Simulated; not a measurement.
# Al3B5Ru: from a guess to a relaxed structure, part 3 of 3

The task: take a trial cell of Al3B5Ru to zero force and stress.

DFT PBE, scalar-relativistic, plane waves, PAW.

### Step 4. Spin check on a coarse mesh

Contents of input.yaml:

```yaml
crystal:
  lattice:
    - [5.5404618483, 0.0, 0.0]
    - [-2.7702309241, 4.7981807093, 0.0]
    - [0.0, 0.0, 3.2299630158]
  atoms:
    - { symbol: Al, position: [0.5731919586, 0.0, 0.0] }
    - { symbol: Al, position: [0.0, 0.5731919586, 0.0] }
    - { symbol: Al, position: [0.4268080414, 0.4268080414, 0.0] }
    - { symbol: B, position: [0.3153978084, 0.0, 0.5] }
    - { symbol: B, position: [0.0, 0.3153978084, 0.5] }
    - { symbol: B, position: [0.6846021916, 0.6846021916, 0.5] }
    - { symbol: B, position: [0.3333333333, 0.6666666667, 0.5] }
    - { symbol: B, position: [0.6666666667, 0.3333333333, 0.5] }
    - { symbol: Ru, position: [0.0, 0.0, 0.0], spin: 1.0 }
basis:
  ecutwfc: 420
kpoints:
  mp_grid: { grid: [6, 6, 6] }
hamiltonian:
  xc: pbe
scf:
  occupations: { method: gaussian, width: 0.1 }
  lower_state_search: "off"
output:
  forces: true
  stress: true
  eigenvalues: true
  populations: true
magnetization:
  spin_polarized: true
```

Launch:

```bash
> dft run input.yaml --threads 1 --pin off --max-ram 2560MiB --backend cpu --events-out ev --progress --plain --runs-dir out
```

What it wrote, cut to the lines that bear on the results:

```text
[...]
SCF converged after 15 iterations
Magnetization: -0.0000 μB (20.0000 up, 20.0000 down)
Absolute magnetization: 0.0000 μB (∫|ρ↑−ρ↓|, with the PAW one-centre terms)
Spin contamination: 0.0000 ħ² per cell (⟨S²⟩ above its minimum at these occupations)
[...]
Free energy (F): -8269.640327 eV
[...]
E sigma→0 (E₀):  -8269.634973 eV
Entropy (-TS):   -0.010707 eV (-1.190 meV/atom)
Fermi energy:    12.746266 eV
[...]
--- Band table (eV; the first three rows and the last of 56) ---
[...]
--- Löwdin populations: 9 sites ---
  site symbol       q [e]    m [muB]
     0     Al      2.1070     0.0000
     1     Al      2.1070     0.0000
     2     Al      2.1070     0.0000
     3      B      3.4879    -0.0000
     4      B      3.4879    -0.0000
     5      B      3.4879    -0.0000
     6      B      3.5932     0.0000
     7      B      3.5932     0.0000
     8     Ru     15.7791     0.0000
  spilling = 0.006248 (of n_electrons = 40.000000)
```

It took 28 s on 1 thread of Arm Neoverse V1, shared host; peak memory 0.39 GiB.

Per atom:

| atom | Löwdin electrons |
| --- | --- |
| Al1 | 2.11 |
| Al2 | 2.11 |
| Al3 | 2.11 |
| B4 | 3.49 |
| B5 | 3.49 |
| B6 | 3.49 |
| B7 | 3.59 |
| B8 | 3.59 |
| Ru9 | 15.78 |

The Löwdin counts miss 0.25 of the 40 electrons, which the atomic orbitals do not span, so they are no charges.

The same cell is solved with trial moments on Ru. The largest site moment that stays is 0.00 μB and the cell's total 0.00 μB. The workflow keeps spin only above 0.25 μB on a site, so the next run goes without spin.

### Step 5. Relaxation on the finer mesh

The end of the coarse run is made exact in the group found at a tolerance of 0.06 Å and reduced to its primitive cell.

input.yaml: that of step 4 with these lines changed.

```diff
@@ -14,3 +14,3 @@
     - { symbol: B, position: [0.6666666667, 0.3333333333, 0.5] }
-    - { symbol: Ru, position: [0.0, 0.0, 0.0], spin: 1.0 }
+    - { symbol: Ru, position: [0.0, 0.0, 0.0] }
 basis:
@@ -18,3 +18,3 @@
 kpoints:
-  mp_grid: { grid: [6, 6, 6] }
+  mp_grid: { grid: [12, 12, 12] }
 hamiltonian:
@@ -23,3 +23,2 @@
   occupations: { method: gaussian, width: 0.1 }
-  lower_state_search: "off"
 output:
@@ -28,4 +27,6 @@
   eigenvalues: true
-  populations: true
-magnetization:
-  spin_polarized: true
+relax:
+  adjacent_minimum: "off"
+  f_tol: 0.01
+  max_steps: 80
+  cell: { stress_tol: 0.05 }
```

Launch:

```bash
> dft run input.yaml --threads 1 --pin off --max-ram 2560MiB --backend cpu --events-out ev --progress --plain --runs-dir out
```

What it wrote:

```text
Warning: RAYON_NUM_THREADS=1 ignored (pool sized by the plan → 1); use --threads N
[... 10 set-up lines as earlier in the session ...]
Crystal: 9 atoms, lattice volume = 85.866 Å³
Basis set: ecut = 420 eV, 1703 PW (Γ), exchange–correlation on 80×80×48 points (8 copies of the dense FFT grid, shifted against one another)
Bands: 29, of which v1, the nominal top of the filled ones, is band 20 counted from 1 (19 counted from 0)
[... 1 set-up line as earlier in the session ...]
Space group: P-62m (ITA 189), of the structure as read, at distance tolerance 4.4e-5 Å
k-points: 133 of 1728 (time reversal used)
[... 10 set-up lines as earlier in the session ...]
SCF iter   1: F=—  HF=-8269.707690 eV  |F-HF|=—  |Δ(HF+E_count)|=         —  Δρ=1.27e-2  dr2=3.12e-1  ethr=1.77e-3  ⟨swp⟩=6.1  Hψ=18641  notcnv=0  defer=66
preconditioner: auto → Kerker (q_TF=auto, 2.402 Å⁻¹)  [metal: Δε(μ)=0.042 eV  Ē_g=9.074 eV  σ=0.100 eV  W_gap=0.23  n_scr=26 (ndim 8)  ℏωp=22.7 eV  f_vac=0.000  D(μ)=0.91/eV (n_scr^D=6)]
SCF iter   2: F=—  HF=-8269.681731 eV  |F-HF|=—  |Δ(HF+E_count)|=   2.60e-2  Δρ=6.62e-3  dr2=9.97e-2  ethr=7.81e-4  ⟨swp⟩=1.0  Hψ=4921  notcnv=0  defer=89
SCF iter   3: F=—  HF=-8269.668325 eV  |F-HF|=—  |Δ(HF+E_count)|=   1.34e-2  Δρ=9.26e-4  dr2=2.61e-3  ethr=2.49e-4  ⟨swp⟩=1.6  Hψ=3886  notcnv=0  defer=89
SCF iter   4: F=—  HF=-8269.667830 eV  |F-HF|=—  |Δ(HF+E_count)|=   4.95e-4  Δρ=2.26e-4  dr2=4.64e-5  ethr=6.51e-6  ⟨swp⟩=2.5  Hψ=5206  notcnv=0  defer=89
SCF iter   5: F=—  HF=-8269.667836 eV  |F-HF|=—  |Δ(HF+E_count)|=   5.90e-6  Δρ=4.90e-5  dr2=3.01e-6  ethr=1.16e-7  ⟨swp⟩=2.1  Hψ=6040  notcnv=0  defer=154
SCF iter   6: F=-8269.667835 eV  HF=-8269.667835 eV  |F-HF|=5.47e-8  |Δ(HF+E_count)|=   3.77e-7  Δρ=9.86e-6  dr2=8.88e-8  ethr=2.50e-10  ⟨swp⟩=8.9  Hψ=19343  notcnv=0
SCF 1 converged in 6 iterations: F = -8269.667835 eV  dr2 = 8.88e-8
relax step   1: F+E_penalty+E_count = -8269.66783515 eV  Δ(F+E_penalty+E_count) = +0.000e0 eV  max|allowed force component| = 3.373e-2 eV/Å  Δτ_max = 0.0000 Å  P = +0.053 GPa  Ω = 85.866 Å³  (6 SCF iters, dr2 threshold 1.00e-7 eV, accepted)
Crystal: 9 atoms, lattice volume = 85.857 Å³
Basis set: ecut = 420 eV, 1691 PW (Γ), exchange–correlation on 80×80×48 points (8 copies of the dense FFT grid, shifted against one another)
[... 2 set-up lines as earlier in the session ...]
iter 1 solved again at ethr=3.46e-7 eV; its pass at ethr=3.10e-3 eV (dr2=1.39e-4 eV) is discarded
SCF iter   1: F=—  HF=-8269.668452 eV  |F-HF|=—  |Δ(HF+E_count)|=         —  Δρ=3.87e-4  dr2=1.05e-4  ethr=3.46e-7  ⟨swp⟩=2.5  Hψ=19876  notcnv=0
preconditioner: auto → Kerker (q_TF=auto, 2.402 Å⁻¹)  [metal: Δε(μ)=0.035 eV  Ē_g=9.081 eV  σ=0.100 eV  W_gap=0.20  n_scr=26 (ndim 8)  ℏωp=22.7 eV  f_vac=0.000  D(μ)=1.02/eV (n_scr^D=6)]
SCF iter   2: F=—  HF=-8269.668448 eV  |F-HF|=—  |Δ(HF+E_count)|=   4.81e-6  Δρ=2.06e-4  dr2=3.11e-5  ethr=2.61e-7  ⟨swp⟩=1.0  Hψ=3857  notcnv=0
SCF iter   3: F=—  HF=-8269.668439 eV  |F-HF|=—  |Δ(HF+E_count)|=   8.66e-6  Δρ=3.03e-5  dr2=1.03e-6  ethr=7.78e-8  ⟨swp⟩=2.0  Hψ=5903  notcnv=0
iter 4 did not close the SCF: its close was put off for the readings that it lacked (scf_convergence_deferred on its scf_iter line)
SCF iter   4: F=-8269.668439 eV  HF=-8269.668439 eV  |F-HF|=7.65e-9  |Δ(HF+E_count)|=   2.94e-7  Δρ=6.83e-6  dr2=2.88e-8  ethr=2.57e-9  ⟨swp⟩=2.3  Hψ=6168  notcnv=0
iter 5 did not close the SCF: its close was put off for the readings that it lacked (scf_convergence_deferred on its scf_iter line)
SCF iter   5: F=-8269.668439 eV  HF=-8269.668439 eV  |F-HF|=3.60e-10  |Δ(HF+E_count)|=   4.35e-9  Δρ=1.07e-6  dr2=9.34e-10  ethr=7.20e-11  ⟨swp⟩=2.3  Hψ=5849  notcnv=0
SCF iter   6: F=-8269.668439 eV  HF=-8269.668439 eV  |F-HF|=2.00e-11  |Δ(HF+E_count)|=  6.18e-11  Δρ=1.60e-7  dr2=2.91e-11  ethr=2.33e-12  ⟨swp⟩=1.6  Hψ=9966  notcnv=0
SCF 2 converged in 6 iterations: F = -8269.668439 eV  dr2 = 2.91e-11
relax step   2: F+E_penalty+E_count = -8269.66843866 eV  Δ(F+E_penalty+E_count) = -6.035e-4 eV  max|allowed force component| = 3.476e-2 eV/Å  Δτ_max = 0.0018 Å  P = +0.032 GPa  Ω = 85.857 Å³  energy of the carried Pulay correction = +9.297e-6 eV  (6 SCF iters, dr2 threshold 8.32e-7 eV, accepted)
Crystal: 9 atoms, lattice volume = 85.823 Å³
iter 1 solved again at ethr=6.87e-8 eV; its pass at ethr=3.10e-3 eV (dr2=2.75e-5 eV) is discarded
SCF iter   1: F=—  HF=-8269.668592 eV  |F-HF|=—  |Δ(HF+E_count)|=         —  Δρ=1.70e-4  dr2=2.79e-5  ethr=6.87e-8  ⟨swp⟩=2.2  Hψ=18467  notcnv=0
preconditioner: auto → Kerker (q_TF=auto, 2.402 Å⁻¹)  [metal: Δε(μ)=0.039 eV  Ē_g=9.084 eV  σ=0.100 eV  W_gap=0.21  n_scr=26 (ndim 8)  ℏωp=22.7 eV  f_vac=0.000  D(μ)=1.03/eV (n_scr^D=6)]
SCF iter   2: F=—  HF=-8269.668598 eV  |F-HF|=—  |Δ(HF+E_count)|=   6.23e-6  Δρ=9.90e-5  dr2=1.07e-5  ethr=6.87e-8  ⟨swp⟩=1.0  Hψ=3857  notcnv=0
SCF iter   3: F=—  HF=-8269.668594 eV  |F-HF|=—  |Δ(HF+E_count)|=   3.56e-6  Δρ=1.07e-5  dr2=2.17e-7  ethr=2.68e-8  ⟨swp⟩=2.5  Hψ=5865  notcnv=0
iter 4 did not close the SCF: its close was put off for the readings that it lacked (scf_convergence_deferred on its scf_iter line)
SCF iter   4: F=-8269.668594 eV  HF=-8269.668594 eV  |F-HF|=1.28e-8  |Δ(HF+E_count)|=   4.60e-8  Δρ=3.17e-6  dr2=1.69e-8  ethr=5.42e-10  ⟨swp⟩=2.3  Hψ=5705  notcnv=0
iter 5 did not close the SCF: its close was put off for the readings that it lacked (scf_convergence_deferred on its scf_iter line)
SCF iter   5: F=-8269.668594 eV  HF=-8269.668594 eV  |F-HF|=1.13e-10  |Δ(HF+E_count)|=   2.70e-9  Δρ=4.54e-7  dr2=2.26e-10  ethr=4.21e-11  ⟨swp⟩=1.1  Hψ=3890  notcnv=0
SCF iter   6: F=-8269.668594 eV  HF=-8269.668594 eV  |F-HF|=1.82e-12  |Δ(HF+E_count)|=  2.55e-11  Δρ=9.78e-8  dr2=6.56e-12  ethr=1.00e-12  ⟨swp⟩=1.7  Hψ=10475  notcnv=0
SCF 3 converged in 6 iterations: F = -8269.668594 eV  dr2 = 6.56e-12
relax step   3: F+E_penalty+E_count = -8269.66859445 eV  Δ(F+E_penalty+E_count) = -1.558e-4 eV  max|allowed force component| = 1.338e-2 eV/Å  Δτ_max = 0.0020 Å  P = +0.074 GPa  Ω = 85.823 Å³  energy of the carried Pulay correction = +4.400e-5 eV  (6 SCF iters, dr2 threshold 7.55e-8 eV, accepted)
Crystal: 9 atoms, lattice volume = 85.841 Å³
iter 1 solved again at ethr=9.45e-8 eV; its pass at ethr=3.10e-3 eV (dr2=3.78e-5 eV) is discarded
SCF iter   1: F=—  HF=-8269.668598 eV  |F-HF|=—  |Δ(HF+E_count)|=         —  Δρ=1.36e-4  dr2=3.84e-5  ethr=9.45e-8  ⟨swp⟩=1.0  Hψ=16477  notcnv=0
preconditioner: auto → Kerker (q_TF=auto, 2.402 Å⁻¹)  [metal: Δε(μ)=0.037 eV  Ē_g=9.082 eV  σ=0.100 eV  W_gap=0.20  n_scr=26 (ndim 8)  ℏωp=22.7 eV  f_vac=0.000  D(μ)=1.04/eV (n_scr^D=6)]
SCF iter   2: F=—  HF=-8269.668605 eV  |F-HF|=—  |Δ(HF+E_count)|=   7.45e-6  Δρ=7.72e-5  dr2=1.37e-5  ethr=9.45e-8  ⟨swp⟩=1.0  Hψ=3857  notcnv=0
SCF iter   3: F=—  HF=-8269.668602 eV  |F-HF|=—  |Δ(HF+E_count)|=   3.11e-6  Δρ=9.07e-6  dr2=2.06e-7  ethr=3.44e-8  ⟨swp⟩=2.2  Hψ=5681  notcnv=0
iter 4 did not close the SCF: its close was put off for the readings that it lacked (scf_convergence_deferred on its scf_iter line)
SCF iter   4: F=-8269.668602 eV  HF=-8269.668602 eV  |F-HF|=8.84e-9  |Δ(HF+E_count)|=   4.81e-8  Δρ=2.88e-6  dr2=1.26e-8  ethr=5.15e-10  ⟨swp⟩=2.5  Hψ=6226  notcnv=0
iter 5 did not close the SCF: its close was put off for the readings that it lacked (scf_convergence_deferred on its scf_iter line)
SCF iter   5: F=-8269.668602 eV  HF=-8269.668602 eV  |F-HF|=3.84e-10  |Δ(HF+E_count)|=   1.98e-9  Δρ=7.73e-7  dr2=5.33e-10  ethr=3.14e-11  ⟨swp⟩=1.4  Hψ=4273  notcnv=0
SCF iter   6: F=-8269.668602 eV  HF=-8269.668602 eV  |F-HF|=2.91e-11  |Δ(HF+E_count)|=  9.46e-11  Δρ=1.57e-7  dr2=3.15e-11  ethr=1.33e-12  ⟨swp⟩=1.6  Hψ=10597  notcnv=0
SCF 4 converged in 6 iterations: F = -8269.668602 eV  dr2 = 3.15e-11
relax step   4: F+E_penalty+E_count = -8269.66860195 eV  Δ(F+E_penalty+E_count) = -7.497e-6 eV  max|allowed force component| = 3.064e-3 eV/Å  Δτ_max = 0.0009 Å  P = +0.015 GPa  Ω = 85.841 Å³  energy of the carried Pulay correction = +2.547e-5 eV  (6 SCF iters, dr2 threshold 2.31e-8 eV, accepted)
[... 1 set-up line as earlier in the session ...]
iter 1 solved again at ethr=1.96e-7 eV; its pass at ethr=3.10e-3 eV (dr2=7.84e-5 eV) is discarded
SCF iter   1: F=—  HF=-8269.668576 eV  |F-HF|=—  |Δ(HF+E_count)|=         —  Δρ=6.65e-6  dr2=4.79e-9  ethr=1.96e-7  ⟨swp⟩=2.8  Hψ=27126  notcnv=0
eigensolver tolerance schedule: the retry pair's looser diagonalisation over-reported the residual by 16347.41 of it (diagonalisation noise at an unbounded share of the residual, at the tolerance the schedule requests for it); recorded, not acted on — ethr = c·dr2/N_el stays at c = 1.0e-1
preconditioner: auto → Kerker (q_TF=auto, 2.402 Å⁻¹)  [metal: Δε(μ)=0.038 eV  Ē_g=9.082 eV  σ=0.100 eV  W_gap=0.21  n_scr=26 (ndim 8)  ℏωp=22.7 eV  f_vac=0.000  D(μ)=1.04/eV (n_scr^D=6)]
SCF iter   2: F=—  HF=-8269.668587 eV  |F-HF|=—  |Δ(HF+E_count)|=   1.10e-5  Δρ=3.46e-6  dr2=1.30e-9  ethr=1.20e-11  ⟨swp⟩=3.0  Hψ=8265  notcnv=0
iter 3 did not close the SCF: its close was put off for the readings that it lacked (scf_convergence_deferred on its scf_iter line)
SCF iter   3: F=-8269.668587 eV  HF=-8269.668587 eV  |F-HF|=2.40e-10  |Δ(HF+E_count)|=   5.93e-9  Δρ=6.75e-7  dr2=5.16e-11  ethr=3.26e-12  ⟨swp⟩=2.9  Hψ=6843  notcnv=0
iter 4 did not close the SCF: its close was put off for the readings that it lacked (scf_convergence_deferred on its scf_iter line)
SCF iter   4: F=-8269.668587 eV  HF=-8269.668587 eV  |F-HF|=0.00e0  |Δ(HF+E_count)|=  2.47e-10  Δρ=1.17e-7  dr2=3.30e-12  ethr=1.00e-12  ⟨swp⟩=1.0  Hψ=3857  notcnv=0
iter 5 did not close the SCF: its close was put off for the readings that it lacked (scf_convergence_deferred on its scf_iter line)
SCF iter   5: F=-8269.668587 eV  HF=-8269.668587 eV  |F-HF|=1.82e-12  |Δ(HF+E_count)|=    0.00e0  Δρ=1.68e-8  dr2=1.29e-13  ethr=1.00e-12  ⟨swp⟩=1.0  Hψ=3857  notcnv=0
iter 6 did not close the SCF: its close was put off for the readings that it lacked (scf_convergence_deferred on its scf_iter line)
SCF iter   6: F=-8269.668587 eV  HF=-8269.668587 eV  |F-HF|=0.00e0  |Δ(HF+E_count)|=  3.64e-12  Δρ=4.97e-9  dr2=1.68e-14  ethr=1.00e-12  ⟨swp⟩=1.0  Hψ=3857  notcnv=0
SCF iter   7: F=-8269.668587 eV  HF=-8269.668587 eV  |F-HF|=0.00e0  |Δ(HF+E_count)|=    0.00e0  Δρ=9.29e-10  dr2=7.78e-16  ethr=1.00e-12  ⟨swp⟩=1.9  Hψ=9528  notcnv=0
SCF 5 converged in 7 iterations: F = -8269.668587 eV  dr2 = 7.78e-16
relax step   5: F+E_penalty+E_count = -8269.66858661 eV  Δ(F+E_penalty+E_count) = +1.534e-5 eV  max|allowed force component| = 3.069e-3 eV/Å  Δτ_max = 0.0000 Å  P = +0.014 GPa  Ω = 85.841 Å³  stress off target by 2.36e-2 GPa  SCF on the basis re-selected at this cell (its energy is not comparable with the rows above)  (7 SCF iters)
basis re-selected at this cell: Δ(F+E_penalty+E_count) = +1.534e-5 eV, ΔP = -0.001 GPa vs the last step (what re-selecting the basis moved, of the pressure what is left beyond the Pulay correction that the steps carried, after the strain that the cell walked since its last selection, with what the two solves' SCF thresholds leave and, on support functions, any second-order correction that the steps lacked; it is no measure of the basis error at this ecutwfc). This SCF's stress stands 2.36e-2 GPa from its target on what of the cell is left free (relax.cell.stress_tol is 5.00e-2 GPa) and its largest allowed force component is 3.07e-3 eV/Å (relax.f_tol is 1.00e-2 eV/Å): within both
SCF converged after 7 iterations
Free energy (F): -8269.668587 eV
Harris-Foulkes:  -8269.668587 eV  (|F-HF|=0.00e0)
Internal energy: -8269.663391 eV  (E = F + TS)
E sigma→0 (E₀):  -8269.665989 eV
Entropy (-TS):   -0.005196 eV (-0.577 meV/atom)
Fermi energy:    12.728788 eV
--- Per-component energies (eV) ---
  E_band       = -59.535602
  E_kinetic    = 836.423624
  E_local      = -2375.372231  (includes V_loc(G=0)·N_el)
  E_nonlocal   = 429.122445
  E_hartree    = 910.064990
  E_xc         = -475.081100
  E_vxc        = -523.222590  (∫ρ·V_xc dr)
  E_paw        = -5256.261498  (= ΣΔE_a)
  E_vpaw       = -246.616642  (= ΣTr[D̂ρ^β])
  E_aug_tail   = -0.000187  (compensation charges beyond the density's cutoff)
  E_ewald      = -2338.559434
  E_smearing   = -0.005196  (= −TS)
  E_closure    = -0.000000  (closes the sum)
  Σ components = -8269.668587   (vs F -8269.668587, Δ=0.00e0)
--- Forces (eV/Å), atoms counted from 1 ---
  atom   1  Al     0.00306854    -0.00000000    -0.00000000
  atom   2  Al    -0.00153427     0.00265743    -0.00000000
  atom   3  Al    -0.00153427    -0.00265743    -0.00000000
  atom   4  B     -0.00100631     0.00000000    -0.00000000
  atom   5  B      0.00050315    -0.00087149    -0.00000000
  atom   6  B      0.00050315     0.00087149     0.00000000
  atom   7  B      0.00000000     0.00000000    -0.00000000
  atom   8  B     -0.00000000    -0.00000000    -0.00000000
  atom   9  Ru     0.00000000    -0.00000000     0.00000000
  max |Σ_I F_I| component: 1.12e-16 eV/Å
--- Stress (GPa, compression-positive) ---
        0.008974      -0.000000      -0.000000
        0.000000       0.008974      -0.000000
       -0.000000      -0.000000       0.023643
  P = ⅓ Tr σ = 0.0139 GPa (0.139 kbar)
--- Band table (eV; the first three rows and the last of 133) ---
  k-point 0: bands = ["-59.7337", "-29.7933", "-29.7933", "-29.7707", "-1.4914", "3.0725", "3.1178", "3.1178", "5.6373", "5.6373", "6.5760", "9.3685", "9.8167", "10.1288", "10.1288", "10.2204", "10.2204", "13.0805", "13.4076", "13.4076", "14.3539", "14.7721", "14.7721", "16.8283", "16.8283", "17.0941", "17.2296", "18.0077", "18.8158"]
  k-point 1: bands = ["-59.7334", "-29.7927", "-29.7927", "-29.7769", "-1.4046", "3.1494", "3.1921", "3.1921", "5.6776", "5.6776", "6.6982", "8.4194", "10.0697", "10.0697", "10.1061", "10.1061", "10.2872", "12.4251", "13.3763", "13.3763", "14.4387", "14.4387", "14.8846", "16.9733", "16.9733", "17.3044", "17.8080", "17.8420", "18.6673"]
  k-point 2: bands = ["-59.7324", "-29.7938", "-29.7909", "-29.7909", "-1.1458", "3.3783", "3.4113", "3.4113", "5.7898", "5.7898", "7.0179", "7.0672", "9.7107", "9.7107", "9.9670", "9.9670", "10.6147", "11.1424", "13.1024", "13.1024", "14.0499", "14.0499", "15.6633", "17.1228", "17.1228", "17.4260", "17.8639", "17.8639", "17.9874"]
  k-point 132: bands = ["-59.7282", "-29.8623", "-29.7840", "-29.7840", "1.9872", "1.9872", "4.0402", "4.2340", "4.2340", "5.9451", "7.1946", "7.1946", "8.9032", "9.1753", "9.1753", "9.4637", "9.4637", "10.1612", "11.7922", "11.7922", "12.2013", "14.4254", "15.6629", "15.6629", "16.8778", "17.4720", "17.9200", "17.9200", "18.7843"]
--- Relaxed structure (4 steps of the walk, 4 accepted, 1 SCFs on fresh bases) ---
  F+E_penalty+E_count = -8269.66858661 eV   max|allowed force component| = 3.069e-3 eV/Å   (the final SCF, on the basis selected at the relaxed cell)
  cell:  # Å, volume = 85.8411 Å³
    - [5.546417001380878, -2.8898517450939962e-11, 2.519466076052201e-35]
    - [-2.7732085006654117, 4.803338023192199, 4.941993748994247e-37]
    - [1.4687913152503767e-35, 8.812747891502262e-36, 3.222104953649757]
  atoms:
    - { symbol: Al, position: [0.5734688512222601, -4.340462970324298e-20, 6.681911775230489e-52] }
    - { symbol: Al, position: [-5.551115123125783e-17, 0.5734688512222599, -3.967385116543103e-52] }
    - { symbol: Al, position: [0.42653114877773995, 0.42653114877773995, 0.0] }
    - { symbol: B, position: [0.3148626783013251, 6.432561834413915e-20, 0.5] }
    - { symbol: B, position: [-1.7827685436415615e-36, 0.31486267830132514, 0.5] }
    - { symbol: B, position: [0.6851373216986749, 0.6851373216986748, 0.5] }
    - { symbol: B, position: [0.3333333333333333, 0.6666666666666667, 0.5] }
    - { symbol: B, position: [0.6666666666666667, 0.33333333333333326, 0.5] }
    - { symbol: Ru, position: [-2.112485343276167e-20, -1.0042715383460525e-20, 0.0] }
```

Wall time 3.1 min (1 thread of Arm Neoverse V1, shared host); peak memory 0.55 GiB.

The steps of the relaxation:

| step | E - E(step 1) (eV/cell) | largest force component (eV/Å) | pressure (GPa) | volume (Å³) |
| --- | --- | --- | --- | --- |
| 1 | 0.0000 | 0.0337 | 0.05 | 85.87 |
| 2 | -0.0006 | 0.0348 | 0.03 | 85.86 |
| 3 | -0.0008 | 0.0134 | 0.07 | 85.82 |
| 4 | -0.0008 | 0.0031 | 0.01 | 85.84 |
| 5 | -0.0008 | 0.0031 | 0.01 | 85.84 |

Step 1 is the start. Step 5 repeats the geometry before it on a plane-wave basis chosen anew for that cell, so its energy need not be comparable with the rows above.

|  | before | after | change |
| --- | --- | --- | --- |
| a (Å) | 5.540 | 5.546 | +0.1 % |
| b (Å) | 5.540 | 5.546 | +0.1 % |
| c (Å) | 3.230 | 3.222 | -0.2 % |
| volume (Å³/atom) | 9.54 | 9.54 | 0.0 % |
| shortest distance (Å) | 1.898 | 1.902 | +0.2 % |
| space group (0.01 Å) | P-62m | P-62m | same |

The run keeps the 12 symmetry operations of the start, so it could not have lowered the symmetry.

### Step 6. Outcome

This closing draws on all 3 parts. Changes of volume or cell count from the first structure of part 1.

| quantity | value |
| --- | --- |
| symmetry at the end (tolerance 0.05 Å) | space group P-62m (No. 189) |
| conventional cell | a = 5.546 Å, b = 5.546 Å, c = 3.222 Å, α = 90.00°, β = 90.00°, γ = 120.00° |
| volume | 9.54 Å³/atom |
| energy over the elements | +0.12 eV/atom |
| gap on the mesh | none (metal) |

What this shows: The space group P-62m (No. 189) is kept, and the volume per atom shrinks by 6.5 % from the first guess. With a positive formation energy it can't be a ground state. No finished test with a distortion of lower symmetry is shown, so the end may be a saddle point. Other magnetic orders were not searched.
